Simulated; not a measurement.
# TePt: a line through an energy map

One line of a two-coordinate grid on TePt (R-3m, No. 166; 4 atoms in the cell): volume per atom is varied, at c/a of the conventional cell = 5.645.

The COD entry's cell or inner coordinates are ideal or old and differ from later refinements, so a difference from it is no clean test against experiment.

Computed with an electronic-structure code (DFT PBEsol, scalar-relativistic, plane waves, PAW, unless a step's input says otherwise).

1 further run of the same task is left out (set aside as unsound or not needed).

**1. Starting point**

Symmetry: R-3m, No. 166, trigonal system. Conventional cell: a = 3.964 Å, b = 3.964 Å, c = 19.834 Å, α = 90.00°, β = 90.00°, γ = 120.00°. Te (site symmetry 3m) has 3 Pt at 2.60 Å as nearest neighbours. Pt (site symmetry 3m) has 3 Te at 2.60 Å and 3 Pt at 2.71 Å as nearest neighbours.

As a file:

```cif
data_structure
_symmetry_space_group_name_H-M 'P 1'
_symmetry_Int_Tables_number 1
_cell_length_a 6.9963
_cell_length_b 6.9963
_cell_length_c 6.9963
_cell_angle_alpha 32.911
_cell_angle_beta 32.911
_cell_angle_gamma 32.911
_cell_volume 89.95
loop_
_atom_site_label
_atom_site_type_symbol
_atom_site_fract_x
_atom_site_fract_y
_atom_site_fract_z
_atom_site_occupancy
Te1 Te 0.59847 0.59847 0.59847 1
Te2 Te 0.40153 0.40153 0.40153 1
Pt1 Pt 0.86982 0.86982 0.86982 1
Pt2 Pt 0.13018 0.13018 0.13018 1
```

This cell was relaxed beforehand with the same method: volume 22.49 Å³/atom, gap on the mesh none (metal).

**2. The scan**

The energy is mapped over volume and the cell's shape.

First coordinate, volume per atom: 5 values from 20.69 to 24.29 Å³. Second coordinate, c/a of the conventional cell: 5 values from 4.436 to 5.645.

Nothing else is relaxed (fractional coordinates fixed). Energies count from the relaxed crystal. Points are written as (first, second).

**3. Grid point (20.69 Å³, 5.645)**

Contents of input.yaml:

```yaml
crystal:
  lattice:
    - [1.8515486852, 1.0689921319, 6.9684886317]
    - [-1.8515486852, 1.0689921319, 6.9684886317]
    - [0.0, -2.1379842637, 6.9684886317]
  atoms:
    - { symbol: Te, position: [0.5984717212, 0.5984717212, 0.5984717212] }
    - { symbol: Te, position: [0.4015282788, 0.4015282788, 0.4015282788] }
    - { symbol: Pt, position: [0.869823868, 0.869823868, 0.869823868] }
    - { symbol: Pt, position: [0.130176132, 0.130176132, 0.130176132] }
basis:
  ecutwfc: 420
kpoints:
  mp_grid: { grid: [15, 15, 15] }
hamiltonian:
  xc: pbesol
  pseudopotentials: { kind: paw, paw: { folder: soft_1 } }
scf:
  occupations: { method: gaussian, width: 0.15 }
output:
  forces: true
  stress: true
  eigenvalues: true
```

The run is started by

```bash
> dft run input.yaml --threads 2 --pin off --max-ram 4096MiB --backend cpu --events-out ev --progress --plain --runs-dir out
```

Standard output (excerpt; [...] marks lines left out):

```text
Warning: <dir> the record states the generating functional pbe (its physics header spells it `PBE`), which answers neither for hamiltonian.xc's functional nor for the pbesol family's — results may be inconsistent (PPs are generated against a specific XC)
[...]
Warning: RAYON_NUM_THREADS=2 ignored (pool sized by the plan → 2); use --threads N
[...]
Pseudopotentials: kind: paw
Pseudopotential: Te, paw, valence charge 16, recommended cutoff 420 eV (normal), <dir>
Pseudopotential: Pt, paw, valence charge 18, recommended cutoff 420 eV (normal), <dir>
Functional definition: PBEsol
[...]
Crystal: 4 atoms, lattice volume = 82.756 Å³
Basis set: ecut = 420 eV, 1637 PW (Γ), FFT grids on a1−a3, a2−a3, a3, exchange–correlation on 50×50×100 points (8 copies of the dense FFT grid, shifted against one another)
Bands: 41, of which v1, the nominal top of the filled ones, is band 34 counted from 1 (33 counted from 0)
Symmetry: 12 space group operations
Space group: R-3m (ITA 166), of the structure as read, at distance tolerance 4.4e-5 Å
k-points: 344 of 3375
[...]
SCF iter   1: F=—  HF=-38576.194332 eV  |F-HF|=—  |Δ(HF+E_count)|=         —  Δρ=8.08e-2  dr2=7.38e0  ethr=3.10e-3  ⟨swp⟩=7.9  Hψ=60564  notcnv=0  defer=3
[...]
SCF iter   9: F=-38574.762144 eV  HF=-38574.762144 eV  |F-HF|=2.35e-9  |Δ(HF+E_count)|=   8.83e-8  Δρ=3.93e-6  dr2=1.57e-8  ethr=1.47e-10  ⟨swp⟩=11.7  Hψ=63881  notcnv=0
[...]
SCF converged after 9 iterations
Free energy (F): -38574.762144 eV
[...]
E sigma→0 (E₀):  -38574.753132 eV
Entropy (-TS):   -0.018024 eV (-4.506 meV/atom)
Fermi energy:    16.441485 eV
[...]
--- Forces (eV/Å), atoms counted from 1 ---
  atom   1  Te     0.00000000     0.00000000     1.51227211
  atom   2  Te    -0.00000000    -0.00000000    -1.51227211
  atom   3  Pt    -0.00000000    -0.00000000    -0.30532238
  atom   4  Pt     0.00000000     0.00000000     0.30532238
[...]
--- Stress (GPa, compression-positive) ---
       20.779304      -0.000000       0.000000
       -0.000000      20.779304      -0.000000
        0.000000      -0.000000      11.191497
  P = ⅓ Tr σ = 17.5834 GPa (175.834 kbar)
--- Band table (eV; the first three rows and the last of 344) ---
[...]
```

Run time: 55 s. Hardware: 2 threads of Arm Neoverse N1, shared host; peak memory 0.93 GiB.

That is 143 meV/atom from the zero.

**4. Variant: xc lda**

Changes to input.yaml since step 3:

```diff
@@ -15,3 +15,3 @@
 hamiltonian:
-  xc: pbesol
+  xc: lda
   pseudopotentials: { kind: paw, paw: { folder: soft_1 } }
@@ -21,3 +21,3 @@
   forces: true
+  eigenvalues: true
   stress: true
-  eigenvalues: true
```

The run is started by

```bash
> dft run input.yaml --threads 2 --pin off --max-ram 4096MiB --backend cpu --events-out ev --progress --plain --runs-dir out
```

Standard output (excerpt; [...] marks lines left out):

```text
Warning: <dir> the record states the generating functional pbe (its physics header spells it `PBE`), which answers neither for hamiltonian.xc's functional nor for the lda family's — results may be inconsistent (PPs are generated against a specific XC)
[...]
Warning: RAYON_NUM_THREADS=2 ignored (pool sized by the plan → 2); use --threads N
[...]
Pseudopotentials: kind: paw
Pseudopotential: Te, paw, valence charge 16, recommended cutoff 420 eV (normal), <dir>
Pseudopotential: Pt, paw, valence charge 18, recommended cutoff 420 eV (normal), <dir>
Functional definition: SPW92
[...]
Crystal: 4 atoms, lattice volume = 82.756 Å³
Basis set: ecut = 420 eV, 1637 PW (Γ), FFT grids on a1−a3, a2−a3, a3
Bands: 41, of which v1, the nominal top of the filled ones, is band 34 counted from 1 (33 counted from 0)
Symmetry: 12 space group operations
Space group: R-3m (ITA 166), of the structure as read, at distance tolerance 4.4e-5 Å
k-points: 344 of 3375
[...]
SCF iter   1: F=—  HF=-38149.524944 eV  |F-HF|=—  |Δ(HF+E_count)|=         —  Δρ=8.08e-2  dr2=7.31e0  ethr=3.10e-3  ⟨swp⟩=8.0  Hψ=60792  notcnv=0  defer=2
[...]
SCF iter   9: F=-38148.057232 eV  HF=-38148.057232 eV  |F-HF|=8.11e-9  |Δ(HF+E_count)|=   1.31e-8  Δρ=3.79e-6  dr2=1.97e-8  ethr=1.47e-10  ⟨swp⟩=11.8  Hψ=63335  notcnv=0
[...]
SCF converged after 9 iterations
Free energy (F): -38148.057232 eV
[...]
E sigma→0 (E₀):  -38148.048119 eV
Entropy (-TS):   -0.018226 eV (-4.557 meV/atom)
Fermi energy:    16.257601 eV
[...]
--- Forces (eV/Å), atoms counted from 1 ---
  atom   1  Te     0.00000000     0.00000000     1.26746199
  atom   2  Te    -0.00000000    -0.00000000    -1.26746199
  atom   3  Pt    -0.00000000    -0.00000000    -0.30924762
  atom   4  Pt     0.00000000     0.00000000     0.30924762
[...]
--- Stress (GPa, compression-positive) ---
       17.540292      -0.000000       0.000000
       -0.000000      17.540292      -0.000000
        0.000000      -0.000000       8.422733
  P = ⅓ Tr σ = 14.5011 GPa (145.011 kbar)
--- Band table (eV; the first three rows and the last of 344) ---
[...]
```

Run time: 55 s. Hardware: 2 threads of Arm Neoverse N1, shared host; peak memory 0.92 GiB.

```tsv
run	ending	energy change	pressure (GPa)	gap (eV)	force (eV/Å)	cycles	time
step 3	converged	-	17.6	0.00	1.51	9	55 s
variant	converged	not comparable	14.5	0.00	1.27	9	55 s
```

Total energies don't compare across a change of functional; the pressure goes from 17.6 to 14.5 GPa and the largest force goes from 1.51 to 1.27 eV/Å. At this fixed cell a lower pressure means that this functional prefers a smaller volume than the reference.

**5. Point (21.59 Å³, 5.645)**

Changes to input.yaml since step 3:

```diff
@@ -2,5 +2,5 @@
   lattice:
-    - [1.8515486852, 1.0689921319, 6.9684886317]
-    - [-1.8515486852, 1.0689921319, 6.9684886317]
-    - [0.0, -2.1379842637, 6.9684886317]
+    - [1.8780168228, 1.0842735182, 7.0681041145]
+    - [-1.8780168228, 1.0842735182, 7.0681041145]
+    - [0.0, -2.1685470364, 7.0681041145]
   atoms:
```

The run is started by

```bash
> dft run input.yaml --threads 2 --pin off --max-ram 4096MiB --backend cpu --events-out ev --progress --plain --runs-dir out
```

Standard output (excerpt; [...] marks lines left out):

```text
Warning: <dir> the record states the generating functional pbe (its physics header spells it `PBE`), which answers neither for hamiltonian.xc's functional nor for the pbesol family's — results may be inconsistent (PPs are generated against a specific XC)
[...]
Warning: RAYON_NUM_THREADS=2 ignored (pool sized by the plan → 2); use --threads N
[...]
Pseudopotentials: kind: paw
Pseudopotential: Te, paw, valence charge 16, recommended cutoff 420 eV (normal), <dir>
Pseudopotential: Pt, paw, valence charge 18, recommended cutoff 420 eV (normal), <dir>
Functional definition: PBEsol
[...]
Crystal: 4 atoms, lattice volume = 86.356 Å³
Basis set: ecut = 420 eV, 1703 PW (Γ), FFT grids on a1−a3, a2−a3, a3, exchange–correlation on 54×54×100 points (8 copies of the dense FFT grid, shifted against one another)
Bands: 41, of which v1, the nominal top of the filled ones, is band 34 counted from 1 (33 counted from 0)
Symmetry: 12 space group operations
Space group: R-3m (ITA 166), of the structure as read, at distance tolerance 4.4e-5 Å
k-points: 344 of 3375
[...]
SCF iter   1: F=—  HF=-38576.532798 eV  |F-HF|=—  |Δ(HF+E_count)|=         —  Δρ=8.02e-2  dr2=7.69e0  ethr=3.10e-3  ⟨swp⟩=7.9  Hψ=60387  notcnv=0
[...]
SCF iter   9: F=-38575.061025 eV  HF=-38575.061025 eV  |F-HF|=7.86e-10  |Δ(HF+E_count)|=   1.07e-7  Δρ=3.91e-6  dr2=1.69e-8  ethr=1.47e-10  ⟨swp⟩=11.9  Hψ=64374  notcnv=0
[...]
SCF converged after 9 iterations
Free energy (F): -38575.061025 eV
[...]
E sigma→0 (E₀):  -38575.051390 eV
Entropy (-TS):   -0.019271 eV (-4.818 meV/atom)
Fermi energy:    15.481861 eV
[...]
--- Forces (eV/Å), atoms counted from 1 ---
  atom   1  Te    -0.00000000    -0.00000000     0.76377159
  atom   2  Te    -0.00000000     0.00000000    -0.76377159
  atom   3  Pt     0.00000000     0.00000000    -0.23928750
  atom   4  Pt     0.00000000    -0.00000000     0.23928750
[...]
--- Stress (GPa, compression-positive) ---
       11.868034       0.000000       0.000000
        0.000000      11.868034      -0.000000
        0.000000      -0.000000       4.300799
  P = ⅓ Tr σ = 9.3456 GPa (93.456 kbar)
--- Band table (eV; the first three rows and the last of 344) ---
[...]
```

Wall time 56 s (2 threads of Arm Neoverse N1, shared host); peak memory 0.95 GiB.

That is 69 meV/atom from the zero.

**6. The run at (22.49 Å³, 5.645)**

Changes to input.yaml since step 5:

```diff
@@ -2,5 +2,5 @@
   lattice:
-    - [1.8780168228, 1.0842735182, 7.0681041145]
-    - [-1.8780168228, 1.0842735182, 7.0681041145]
-    - [0.0, -2.1685470364, 7.0681041145]
+    - [1.9037412381, 1.0991255163, 7.1649205239]
+    - [-1.9037412381, 1.0991255163, 7.1649205239]
+    - [0.0, -2.1982510326, 7.1649205239]
   atoms:
@@ -23 +23,5 @@
   eigenvalues: true
+  write_density: true
+  write_potential: true
+  elf: true
+  volumetric_format: npy
```

The run is started by

```bash
> dft run input.yaml --threads 2 --pin off --max-ram 4096MiB --backend cpu --events-out ev --progress --plain --runs-dir out
```

Standard output:

```text
Warning: <dir> the record states the generating functional pbe (its physics header spells it `PBE`), which answers neither for hamiltonian.xc's functional nor for the pbesol family's — results may be inconsistent (PPs are generated against a specific XC)
Warning: <dir> the record states the generating functional pbe (its physics header spells it `PBE`), which answers neither for hamiltonian.xc's functional nor for the pbesol family's — results may be inconsistent (PPs are generated against a specific XC)
Warning: RAYON_NUM_THREADS=2 ignored (pool sized by the plan → 2); use --threads N
basis.fft_grid_basis auto: the FFT boxes are laid along the combinations [[1, -1, 0], [0, 1, 0], [0, -1, 1]] of the cell's own vectors, 3.807, 7.495 and 3.807 Å long. The dense box has 27×54×27 points. Along the cell's own vectors, as sized, it would have 54×54×54, 4.00 times as many. Of the 12 symmetry operations that the crystal satisfies within crystal.symmetry.tolerance (time reversal apart; of a slab, those that keep its plane) the dense box along the cell's own vectors carries 12, and the one as laid loses 8 of those. basis.fft_grid_basis: typed keeps the cell's own vectors: state it where this run's energies or levels are differenced outside the engine with another run's, or held beside a run that keeps those vectors. Those combinations have planes normal to reciprocal vector 3, as the cell's own vectors have. Each planar average written beside output.write_density, output.write_potential has a row for each plane of the box: 27. The volumetric files lie along those combinations, not along the cell's own vectors: a cube or XSF file states them, and fields.json those of NumPy files.
Engine: dft, aarch64-unknown-linux-gnu
Pseudopotentials: kind: paw
Pseudopotential: Te, paw, valence charge 16, recommended cutoff 420 eV (normal), <dir>
Pseudopotential: Pt, paw, valence charge 18, recommended cutoff 420 eV (normal), <dir>
Functional definition: PBEsol
  exchange = pbesol_x
  correlation = pbesol_c
Crystal: 4 atoms, lattice volume = 89.953 Å³
Basis set: ecut = 420 eV, 1751 PW (Γ), FFT grids on a1−a2, a2, −a2+a3, exchange–correlation on 54×108×54 points (8 copies of the dense FFT grid, shifted against one another)
Bands: 41, of which v1, the nominal top of the filled ones, is band 34 counted from 1 (33 counted from 0)
Symmetry: 12 space group operations
Space group: R-3m (ITA 166), of the structure as read, at distance tolerance 4.5e-5 Å
k-points: 344 of 3375
Non-local potential: Te, projectors of the file, l = 0: 2, l = 1: 2, l = 2: 2, l = 3: 1
Non-local potential: Pt, projectors of the file, l = 0: 3, l = 1: 2, l = 2: 2, l = 3: 1
PAW form: soft (Blöchl's): semilocal exchange-correlation on the pseudo side does not see the compensation charge
PAW frozen core: Te, regenerated for the run's functional, and the local potential with it (the file was generated under x = pbe(κ = 0.804, μ = 0.2195149727645171), c = pbe(β = 0.06672455060314922))
PAW frozen core: Pt, regenerated for the run's functional, and the local potential with it (the file was generated under x = pbe(κ = 0.804, μ = 0.2195149727645171), c = pbe(β = 0.06672455060314922))
PAW one-centre angular grid: Te, 590 points (default); XC on 64 Gauss nodes
PAW one-centre angular grid: Pt, 590 points (default); XC on 64 Gauss nodes
Initial density: superposition of atomic densities (chi_scale 0.1, normalization cell, long waves kept (reshape's long-wave potential 0.11 eV rms))
Initial wavefunctions: pseudopotential atomic-orbital guess
Functional: x = pbesol(κ = 0.804, μ = 0.12345679012345678), c = pbesol(β = 0.046)
SCF iter   1: F=—  HF=-38576.700257 eV  |F-HF|=—  |Δ(HF+E_count)|=         —  Δρ=7.95e-2  dr2=7.99e0  ethr=3.10e-3  ⟨swp⟩=8.2  Hψ=60732  notcnv=0
preconditioner: auto → LDOS  [metal: Δε(μ)=0.004 eV  Ē_g=8.583 eV  σ=0.150 eV  W_gap=0.01  n_scr=28 (ndim 8)  ℏωp=22.1 eV  f_vac=0.011  D(μ)=2.17/eV (n_scr^D=16)  β→1.0]
SCF iter   2: F=—  HF=-38575.984960 eV  |F-HF|=—  |Δ(HF+E_count)|=   7.15e-1  Δρ=5.61e-2  dr2=2.72e0  ethr=3.10e-3  ⟨swp⟩=3.0  Hψ=31813  notcnv=0  defer=709
SCF iter   3: F=—  HF=-38575.221052 eV  |F-HF|=—  |Δ(HF+E_count)|=   7.64e-1  Δρ=8.79e-3  dr2=8.50e-2  ethr=3.10e-3  ⟨swp⟩=2.0  Hψ=29552  notcnv=0  defer=730
SCF iter   4: F=—  HF=-38575.195599 eV  |F-HF|=—  |Δ(HF+E_count)|=   2.55e-2  Δρ=1.45e-3  dr2=2.91e-3  ethr=1.25e-4  ⟨swp⟩=2.0  Hψ=24049  notcnv=0  defer=730
SCF iter   5: F=—  HF=-38575.195096 eV  |F-HF|=—  |Δ(HF+E_count)|=   5.03e-4  Δρ=3.68e-4  dr2=8.11e-5  ethr=4.29e-6  ⟨swp⟩=2.1  Hψ=18602  notcnv=0  defer=730
SCF iter   6: F=—  HF=-38575.195137 eV  |F-HF|=—  |Δ(HF+E_count)|=   4.03e-5  Δρ=1.18e-4  dr2=1.36e-5  ethr=1.19e-7  ⟨swp⟩=2.0  Hψ=23002  notcnv=0  defer=730
SCF iter   7: F=—  HF=-38575.195135 eV  |F-HF|=—  |Δ(HF+E_count)|=   1.40e-6  Δρ=2.35e-5  dr2=2.93e-7  ethr=2.00e-8  ⟨swp⟩=2.0  Hψ=22306  notcnv=0  defer=730
SCF iter   8: F=-38575.195135 eV  HF=-38575.195135 eV  |F-HF|=5.36e-9  |Δ(HF+E_count)|=   1.56e-7  Δρ=5.91e-6  dr2=2.97e-8  ethr=1.47e-10  ⟨swp⟩=16.0  Hψ=103888  notcnv=0
SCF 1 converged in 8 iterations: F = -38575.195135 eV  dr2 = 2.97e-8
SCF converged after 8 iterations
Free energy (F): -38575.195135 eV
Harris-Foulkes:  -38575.195135 eV  (|F-HF|=5.36e-9)
Internal energy: -38575.174604 eV  (E = F + TS)
E sigma→0 (E₀):  -38575.184870 eV
Entropy (-TS):   -0.020531 eV (-5.133 meV/atom)
Fermi energy:    14.600469 eV
--- Per-component energies (eV) ---
  E_band       = -926.487995
  E_kinetic    = 1544.483458
  E_local      = -7889.332579  (includes V_loc(G=0)·N_el)
  E_nonlocal   = 550.110094
  E_hartree    = 3525.212810
  E_xc         = -707.721092
  E_vxc        = -749.114806  (∫ρ·V_xc dr)
  E_paw        = -27879.204761  (= ΣΔE_a)
  E_vpaw       = -1433.064595  (= ΣTr[D̂ρ^β])
  E_aug_tail   = 0.002422  (compensation charges beyond the density's cutoff)
  E_ewald      = -7720.048641
  E_core_change = 1.323685  (= ΣΔE_core)
  E_smearing   = -0.020531  (= −TS)
  E_closure    = 0.000000  (closes the sum)
  Σ components = -38575.195135   (vs F -38575.195135, Δ=0.00e0)
--- Forces (eV/Å), atoms counted from 1 ---
  atom   1  Te     0.00000000    -0.00000000     0.14118203
  atom   2  Te     0.00000000     0.00000000    -0.14118203
  atom   3  Pt     0.00000000    -0.00000000    -0.17433991
  atom   4  Pt     0.00000000     0.00000000     0.17433991
  max |Σ_I F_I| component: 5.55e-17 eV/Å
--- Stress (GPa, compression-positive) ---
        4.827184       0.000000       0.000000
        0.000000       4.827184       0.000000
        0.000000       0.000000      -1.087577
  P = ⅓ Tr σ = 2.8556 GPa (28.556 kbar)
--- Band table (eV; the first three rows and the last of 344) ---
  k-point 0: bands = ["-83.9772", "-83.9531", "-38.1924", "-38.1924", "-38.1086", "-38.0618", "-38.0618", "-37.9747", "-22.7100", "-22.7100", "-22.7082", "-22.7082", "-22.6728", "-22.6728", "-22.6701", "-22.6701", "-22.6563", "-22.6547", "1.1387", "2.3442", "7.5573", "9.0616", "9.0616", "9.6747", "9.9097", "9.9097", "11.5698", "11.5698", "12.5049", "12.5049", "12.7682", "14.9101", "15.1896", "15.6769", "15.6769", "17.5627", "17.5627", "19.5247", "20.7527", "21.7570", "21.7570"]
  k-point 1: bands = ["-83.9770", "-83.9534", "-38.1932", "-38.1931", "-38.1133", "-38.0612", "-38.0570", "-37.9745", "-22.7100", "-22.7097", "-22.7083", "-22.7080", "-22.6728", "-22.6728", "-22.6702", "-22.6700", "-22.6561", "-22.6545", "1.1902", "2.3703", "7.6161", "9.0726", "9.0825", "9.7083", "9.8406", "9.9697", "11.3625", "11.4792", "12.5089", "12.5388", "12.8183", "14.5340", "15.3006", "15.6353", "15.9079", "17.1553", "17.4586", "19.8291", "20.9354", "21.3580", "21.8518"]
  k-point 2: bands = ["-83.9763", "-83.9541", "-38.1954", "-38.1952", "-38.1238", "-38.0594", "-38.0463", "-37.9742", "-22.7099", "-22.7090", "-22.7084", "-22.7072", "-22.6731", "-22.6727", "-22.6705", "-22.6697", "-22.6556", "-22.6540", "1.3404", "2.4474", "7.7795", "9.1079", "9.1263", "9.6485", "9.7945", "10.1435", "10.9887", "11.2683", "12.4818", "12.5790", "12.8582", "13.8875", "15.3580", "15.5324", "15.9767", "16.7265", "17.1746", "20.3474", "20.6332", "21.3150", "21.7867"]
  k-point 343: bands = ["-83.9770", "-83.9534", "-38.1932", "-38.1931", "-38.1133", "-38.0612", "-38.0570", "-37.9745", "-22.7100", "-22.7097", "-22.7083", "-22.7080", "-22.6730", "-22.6729", "-22.6701", "-22.6700", "-22.6554", "-22.6552", "1.6253", "1.7589", "8.7052", "9.0835", "9.1177", "9.1804", "9.8211", "9.9410", "11.4624", "11.4896", "12.3217", "12.5455", "12.5837", "12.9344", "15.6123", "15.8731", "16.5926", "17.0633", "18.1188", "20.0753", "20.1317", "21.5517", "21.9431"]
```

Wall time 86 s (2 threads of Arm Neoverse N1, shared host); peak memory 0.96 GiB.

Axes a, b and c in the maps are those of this run's conventional cell (a, b, c = 3.807, 3.807, 21.495 Å).

Density in a lattice plane of the grid's cell (edges 3.81 and 21.49 Å, at 0.000 of the third edge), which holds Te and Pt.

Ten even steps from ' ' (0.02 e/Å³) to '@' (18.37 e/Å³):
```
            
::          
==..      ..
            
            
            
            
@@..      ..
            
            
            
@@..      ..
            
            
            
            
==..      ..
::          
            
            
```
Columns run along the first of these edges and rows up along the second, over one cell in 6 and 20 even steps from the bottom left corner. Atoms in the plane (fractional): Te at (0.00, 0.60), Te at (0.00, 0.40), Pt at (0.00, 0.87), Pt at (0.00, 0.13).

ELF in the same plane.

Ten even steps from '0' (0.01) to '9' (0.68):
```
237873
855655
863236
223432
027772
016861
993039
037373
564446
013531
564446
037373
993039
016861
027772
223432
863236
855655
237873
001210
```
Columns run along the first of these edges and rows up along the second, over one cell in 6 and 20 even steps from the bottom left corner. Atoms in the plane (fractional): Te at (0.00, 0.60), Te at (0.00, 0.40), Pt at (0.00, 0.87), Pt at (0.00, 0.13).

Both are smooth fields of the valence electrons: close to the nuclei they are not physical.

Maxima of ELF outside the ion cores: 0.74 beside Te, off the lines to its neighbours, 1.3 Å from Te; 0.54 on the Te–Pt line, 1.1 Å from Te.

That is 35 meV/atom from the zero.

[end of part 1 of 2]
